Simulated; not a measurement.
**TaF3: one atom moved over a plane**

Aim: for TaF3, map the energy of atom 1 (Ta) over a plane.

Program: an electronic-structure code. Level of theory: DFT PBE, scalar-relativistic, plane waves, PAW. These are calculated values, not measurements.

### 1 Starting point

The structure is cubic, space group Pm-3m (No. 221). The conventional cell has a = 3.901 Å, b = 3.901 Å, c = 3.901 Å, α = 90.00°, β = 90.00°, γ = 90.00°. Ta (site symmetry m-3m) is surrounded by 6 F at 1.95 Å. F (site symmetry 4/mmm) has 2 Ta at 1.95 Å in its first shell of neighbours.

Coordinates:

```cif
data_structure
_symmetry_space_group_name_H-M 'Pm-3m'
_symmetry_Int_Tables_number 221
_cell_length_a 3.9012
_cell_length_b 3.9012
_cell_length_c 3.9012
_cell_angle_alpha 90.000
_cell_angle_beta 90.000
_cell_angle_gamma 90.000
_cell_volume 59.37
loop_
_atom_site_label
_atom_site_type_symbol
_atom_site_symmetry_multiplicity
_atom_site_Wyckoff_symbol
_atom_site_fract_x
_atom_site_fract_y
_atom_site_fract_z
_atom_site_occupancy
Ta1 Ta 1 a 0.00000 0.00000 0.00000 1
F1 F 3 d 0.50000 0.00000 0.00000 1
```

The cell is taken as given, not relaxed at this level.

### 2 The reference cell

The reference gives a free energy of -12357.8139 eV, pressure 25.53 GPa, largest force 0.000 eV/Å and gap on the mesh none (metal). It was computed beforehand with the settings of the runs below.

### 3 The scan: one atom moved over a plane

Atom 1 (Ta) is moved by p along (1.000, 0.000, 0.000) and q along (0.000, 0.000, 1.000) (Å), all else fixed; its images in the other cells move with it. Points alike by symmetry are run once.

### 4 Point p = -0.200, q = -0.200

Input file input.yaml:

```yaml
crystal:
  lattice:
    - [3.9012, 0.0, 0.0]
    - [0.0, 3.9012, 0.0]
    - [0.0, 0.0, 3.9012]
  atoms:
    - { symbol: Ta, position: [-0.051266277, 0.0, -0.051266277] }
    - { symbol: F, position: [0.5, 0.0, 0.0] }
    - { symbol: F, position: [0.0, 0.5, 0.0] }
    - { symbol: F, position: [0.0, 0.0, 0.5] }
basis:
  ecutwfc: 420
kpoints:
  mp_grid: { grid: [12, 12, 12] }
hamiltonian:
  xc: pbe
scf:
  occupations: { method: gaussian, width: 0.15 }
output:
  forces: true
  stress: true
  eigenvalues: true
```

Command:

```console
> dft run input.yaml --threads 1 --pin off --max-ram 2560MiB --backend cpu --events-out ev --progress --plain --runs-dir out
```

The program printed:

```text
Warning: RAYON_NUM_THREADS=1 ignored (pool sized by the plan → 1); use --threads N
Engine: dft, aarch64-unknown-linux-gnu
Pseudopotentials: kind: paw
Pseudopotential: Ta, paw, valence charge 13, recommended cutoff 420 eV (normal), Ta.paw
Pseudopotential: F, paw, valence charge 7, recommended cutoff 420 eV (normal), F.paw
Functional definition: PBE
  parameter kappa = 0.804
  parameter beta = 0.06672455060314922
  exchange = pbe_x(kappa = kappa, mu = beta*pi^2/3)
  correlation = pbe_c(beta = beta)
Crystal: 4 atoms, lattice volume = 59.374 Å³
Basis set: ecut = 420 eV, 1189 PW (Γ), exchange–correlation on 54×54×54 points (8 copies of the dense FFT grid, shifted against one another)
Bands: 21, of which v1, the nominal top of the filled ones, is band 17 counted from 1 (16 counted from 0)
Symmetry: 4 space group operations
Space group: Amm2 (ITA 38), of the structure as read, at distance tolerance 3.9e-5 Å
k-points: 301 of 1728 (time reversal used)
Non-local potential: Ta, projectors of the file, l = 0: 3, l = 1: 2, l = 2: 2, l = 3: 1
Non-local potential: F, projectors of the file, l = 0: 2, l = 1: 2, l = 2: 1
PAW form: soft (Blöchl's): semilocal exchange-correlation on the pseudo side does not see the compensation charge
PAW one-centre angular grid: Ta, 590 points (default); XC on 64 Gauss nodes
PAW one-centre angular grid: F, 110 points (default); XC on 64 Gauss nodes
Initial density: superposition of atomic densities (neutral atoms: chi_scale 0, normalization atom), corrected by the library's trained network
Initial wavefunctions: pseudopotential atomic-orbital guess
Functional: x = pbe(κ = 0.804, μ = 0.2195149727645171), c = pbe(β = 0.06672455060314922)
SCF iter   1: F=—  HF=-12356.231613 eV  |F-HF|=—  |Δ(HF+E_count)|=         —  Δρ=4.65e-3  dr2=6.61e-3  ethr=1.77e-3  ⟨swp⟩=5.1  Hψ=29705  notcnv=0
preconditioner: auto → LDOS  [metal: Δε(μ)=0.007 eV  Ē_g=11.230 eV  σ=0.150 eV  W_gap=0.03  n_scr=18 (ndim 8)  ℏωp=21.6 eV  f_vac=0.253  D(μ)=3.26/eV (n_scr^D=26)  β→1.0]
SCF iter   2: F=—  HF=-12356.235445 eV  |F-HF|=—  |Δ(HF+E_count)|=   3.83e-3  Δρ=1.67e-3  dr2=1.28e-3  ethr=1.94e-5  ⟨swp⟩=2.0  Hψ=14481  notcnv=0
SCF iter   3: F=—  HF=-12356.235538 eV  |F-HF|=—  |Δ(HF+E_count)|=   9.27e-5  Δρ=5.84e-4  dr2=2.95e-4  ethr=3.77e-6  ⟨swp⟩=2.0  Hψ=11042  notcnv=0
SCF iter   4: F=—  HF=-12356.235581 eV  |F-HF|=—  |Δ(HF+E_count)|=   4.38e-5  Δρ=2.75e-4  dr2=6.54e-5  ethr=8.67e-7  ⟨swp⟩=2.3  Hψ=10880  notcnv=0
SCF iter   5: F=—  HF=-12356.235697 eV  |F-HF|=—  |Δ(HF+E_count)|=   1.16e-4  Δρ=1.49e-4  dr2=1.09e-5  ethr=1.92e-7  ⟨swp⟩=2.0  Hψ=10978  notcnv=0
SCF iter   6: F=—  HF=-12356.235695 eV  |F-HF|=—  |Δ(HF+E_count)|=   1.79e-6  Δρ=4.95e-5  dr2=1.13e-6  ethr=3.20e-8  ⟨swp⟩=2.1  Hψ=9461  notcnv=0
SCF iter   7: F=-12356.235695 eV  HF=-12356.235695 eV  |F-HF|=1.66e-8  |Δ(HF+E_count)|=   6.60e-8  Δρ=1.02e-5  dr2=3.75e-8  ethr=2.94e-10  ⟨swp⟩=3.3  Hψ=27986  notcnv=0
the search or the solves at the SCF's close seem to have found levels that the self-consistency loop had missed (the run counts 1). By its estimate they hold under 1e-12 electrons; where the run keeps them, the occupations were computed again with them
SCF 1 converged in 7 iterations: F = -12356.235695 eV  dr2 = 3.75e-8
SCF converged after 7 iterations
Free energy (F): -12356.235695 eV
Harris-Foulkes:  -12356.235695 eV  (|F-HF|=1.66e-8)
Internal energy: -12356.198759 eV  (E = F + TS)
E sigma→0 (E₀):  -12356.217227 eV
Entropy (-TS):   -0.036936 eV (-9.234 meV/atom)
Fermi energy:    10.438461 eV
--- Per-component energies (eV) ---
  E_band       = -373.940520
  E_kinetic    = 1001.282790
  E_local      = -3371.494343  (includes V_loc(G=0)·N_el)
  E_nonlocal   = 238.997140
  E_hartree    = 1292.019658
  E_xc         = -458.323083
  E_vxc        = -511.432465  (∫ρ·V_xc dr)
  E_paw        = -9002.087561  (= ΣΔE_a)
  E_vpaw       = -315.339852  (= ΣTr[D̂ρ^β])
  E_aug_tail   = 0.006293  (compensation charges beyond the density's cutoff)
  E_ewald      = -2056.599652
  E_smearing   = -0.036936  (= −TS)
  E_closure    = 0.000000  (closes the sum)
  Σ components = -12356.235695   (vs F -12356.235695, Δ=0.00e0)
--- Forces (eV/Å), atoms counted from 1 ---
  atom   1  Ta     7.54141972     0.00000000     7.54141972
  atom   2  F     -7.49420324     0.00000000     0.27589185
  atom   3  F     -0.32294735     0.00000000    -0.32294735
  atom   4  F      0.27589185     0.00000000    -7.49420324
  max |Σ_I F_I| component: 1.61e-4 eV/Å
--- Stress (GPa, compression-positive) ---
       41.435116       0.000000     -10.249087
        0.000000      25.455156       0.000000
      -10.249087       0.000000      41.435116
  P = ⅓ Tr σ = 36.1085 GPa (361.085 kbar)
--- Band table (eV; the first three rows and the last of 301) ---
  k-point 0: bands = ["-59.9349", "-27.4664", "-27.0302", "-26.6535", "-18.9317", "-18.4602", "-18.2416", "-0.1516", "-0.0365", "-0.0010", "0.2157", "0.3959", "0.4269", "0.6742", "1.0101", "1.1664", "9.3593", "9.4463", "9.7494", "10.0301", "12.9953"]
  k-point 1: bands = ["-59.9348", "-27.4780", "-27.0417", "-26.6531", "-18.8952", "-18.4276", "-18.2387", "-0.3728", "-0.0309", "-0.0228", "0.2282", "0.3935", "0.4096", "0.6814", "1.0004", "1.1532", "9.4010", "9.5366", "9.8029", "10.0738", "13.0349"]
  k-point 2: bands = ["-59.9345", "-27.5124", "-27.0693", "-26.6520", "-18.8201", "-18.3250", "-18.2183", "-0.8342", "-0.1348", "-0.0882", "0.2366", "0.3750", "0.3908", "0.6954", "0.9696", "1.1309", "9.4791", "9.7907", "9.9856", "10.2356", "13.0790"]
  k-point 300: bands = ["-59.9304", "-27.7704", "-27.3514", "-26.9740", "-17.6629", "-17.4498", "-17.2302", "-2.5133", "-2.3316", "-1.8789", "-1.3639", "-1.2581", "-1.0186", "1.1782", "1.6170", "1.6295", "11.3246", "11.8478", "12.0799", "14.2167", "15.7278"]
```

Run time: 54 s. Hardware: 1 thread of Arm Neoverse V1, shared host; peak memory 0.59 GiB.

### 5 Point p = -0.200, q = 0.000

input.yaml: that of step 4 with these lines changed.

```diff
@@ -6,3 +6,3 @@
   atoms:
-    - { symbol: Ta, position: [-0.051266277, 0.0, -0.051266277] }
+    - { symbol: Ta, position: [-0.051266277, 0.0, 0.0] }
     - { symbol: F, position: [0.5, 0.0, 0.0] }
```

Command:

```console
> dft run input.yaml --threads 1 --pin off --max-ram 2560MiB --backend cpu --events-out ev --progress --plain --runs-dir out
```

The program printed:

```text
Warning: RAYON_NUM_THREADS=1 ignored (pool sized by the plan → 1); use --threads N
[... 9 set-up lines as earlier in the session ...]
Crystal: 4 atoms, lattice volume = 59.374 Å³
Basis set: ecut = 420 eV, 1189 PW (Γ), exchange–correlation on 54×54×54 points (8 copies of the dense FFT grid, shifted against one another)
Bands: 21, of which v1, the nominal top of the filled ones, is band 17 counted from 1 (16 counted from 0)
Symmetry: 8 space group operations
Space group: P4mm (ITA 99), of the structure as read, at distance tolerance 3.9e-5 Å
k-points: 196 of 1728 (time reversal used)
[... 8 set-up lines as earlier in the session ...]
SCF iter   1: F=—  HF=-12356.961703 eV  |F-HF|=—  |Δ(HF+E_count)|=         —  Δρ=5.09e-3  dr2=1.15e-2  ethr=1.77e-3  ⟨swp⟩=5.0  Hψ=19313  notcnv=0
preconditioner: auto → LDOS  [metal: Δε(μ)=0.002 eV  Ē_g=11.191 eV  σ=0.150 eV  W_gap=0.01  n_scr=18 (ndim 8)  ℏωp=21.6 eV  f_vac=0.260  D(μ)=2.93/eV (n_scr^D=26)  β→1.0]
SCF iter   2: F=—  HF=-12356.961620 eV  |F-HF|=—  |Δ(HF+E_count)|=   8.31e-5  Δρ=2.45e-3  dr2=2.19e-3  ethr=3.37e-5  ⟨swp⟩=2.0  Hψ=9479  notcnv=0  defer=4
SCF iter   3: F=—  HF=-12356.961198 eV  |F-HF|=—  |Δ(HF+E_count)|=   4.22e-4  Δρ=5.30e-4  dr2=2.18e-4  ethr=6.45e-6  ⟨swp⟩=2.0  Hψ=7197  notcnv=0  defer=4
SCF iter   4: F=—  HF=-12356.961201 eV  |F-HF|=—  |Δ(HF+E_count)|=   3.63e-6  Δρ=1.95e-4  dr2=2.06e-5  ethr=6.40e-7  ⟨swp⟩=2.1  Hψ=7062  notcnv=0  defer=4
SCF iter   5: F=—  HF=-12356.960558 eV  |F-HF|=—  |Δ(HF+E_count)|=   6.43e-4  Δρ=7.07e-5  dr2=1.54e-6  ethr=6.06e-8  ⟨swp⟩=2.0  Hψ=7420  notcnv=0  defer=4
SCF iter   6: F=—  HF=-12356.960558 eV  |F-HF|=—  |Δ(HF+E_count)|=   3.46e-7  Δρ=1.53e-5  dr2=1.56e-7  ethr=4.53e-9  ⟨swp⟩=2.3  Hψ=7263  notcnv=0  defer=4
SCF iter   7: F=-12356.960558 eV  HF=-12356.960558 eV  |F-HF|=7.29e-9  |Δ(HF+E_count)|=   4.23e-9  Δρ=6.02e-6  dr2=1.44e-8  ethr=2.94e-10  ⟨swp⟩=5.4  Hψ=16090  notcnv=0
SCF 1 converged in 7 iterations: F = -12356.960558 eV  dr2 = 1.44e-8
SCF converged after 7 iterations
Free energy (F): -12356.960558 eV
Harris-Foulkes:  -12356.960558 eV  (|F-HF|=7.29e-9)
Internal energy: -12356.927256 eV  (E = F + TS)
E sigma→0 (E₀):  -12356.943907 eV
Entropy (-TS):   -0.033302 eV (-8.325 meV/atom)
Fermi energy:    10.369409 eV
--- Per-component energies (eV) ---
  E_band       = -372.203892
  E_kinetic    = 1000.014263
  E_local      = -3363.167522  (includes V_loc(G=0)·N_el)
  E_nonlocal   = 238.350372
  E_hartree    = 1289.403569
  E_xc         = -458.226296
  E_vxc        = -511.319129  (∫ρ·V_xc dr)
  E_paw        = -9001.694669  (= ΣΔE_a)
  E_vpaw       = -314.895830  (= ΣTr[D̂ρ^β])
  E_aug_tail   = 0.006200  (compensation charges beyond the density's cutoff)
  E_ewald      = -2061.613173
  E_smearing   = -0.033302  (= −TS)
  E_closure    = 0.000000  (closes the sum)
  Σ components = -12356.960558   (vs F -12356.960558, Δ=0.00e0)
--- Forces (eV/Å), atoms counted from 1 ---
  atom   1  Ta     8.94538240     0.00000000     0.00000000
  atom   2  F     -8.09936346     0.00000000     0.00000000
  atom   3  F     -0.42295535     0.00000000     0.00000000
  atom   4  F     -0.42295535    -0.00000000     0.00000000
  max |Σ_I F_I| component: 1.08e-4 eV/Å
--- Stress (GPa, compression-positive) ---
       42.529867       0.000000       0.000000
        0.000000      25.501026       0.000000
        0.000000       0.000000      25.501026
  P = ⅓ Tr σ = 31.1773 GPa (311.773 kbar)
--- Band table (eV; the first three rows and the last of 196) ---
  k-point 0: bands = ["-59.8921", "-27.3126", "-26.6928", "-26.6928", "-18.9323", "-18.4615", "-18.3757", "-0.0253", "-0.0253", "-0.0089", "0.4221", "0.4221", "0.7560", "1.0307", "1.1640", "1.1640", "9.0919", "9.5260", "9.5260", "9.6272", "12.8804"]
  k-point 1: bands = ["-59.8920", "-27.3122", "-26.7186", "-26.6924", "-18.9209", "-18.4423", "-18.3309", "-0.0953", "-0.0211", "-0.0042", "0.2700", "0.4221", "0.7795", "1.0188", "1.1173", "1.1229", "9.1874", "9.5369", "9.5524", "9.7490", "13.0032"]
  k-point 2: bands = ["-59.8918", "-27.3110", "-26.7875", "-26.6914", "-18.8992", "-18.4279", "-18.1596", "-0.4402", "-0.0088", "-0.0025", "0.0856", "0.4211", "0.7912", "0.9843", "0.9928", "1.0118", "9.4196", "9.5944", "9.7057", "10.0491", "13.1012"]
  k-point 195: bands = ["-59.8876", "-27.6449", "-27.0364", "-27.0364", "-17.6122", "-17.3126", "-17.3126", "-2.6487", "-2.1398", "-2.1269", "-1.3251", "-1.3251", "-0.9364", "1.4469", "1.4469", "1.8067", "11.7043", "11.9966", "11.9966", "14.1156", "16.1359"]
```

Run time: 27 s. Hardware: 1 thread of Arm Neoverse V1, shared host; peak memory 0.48 GiB.

(Continued in part 2 of 2.)
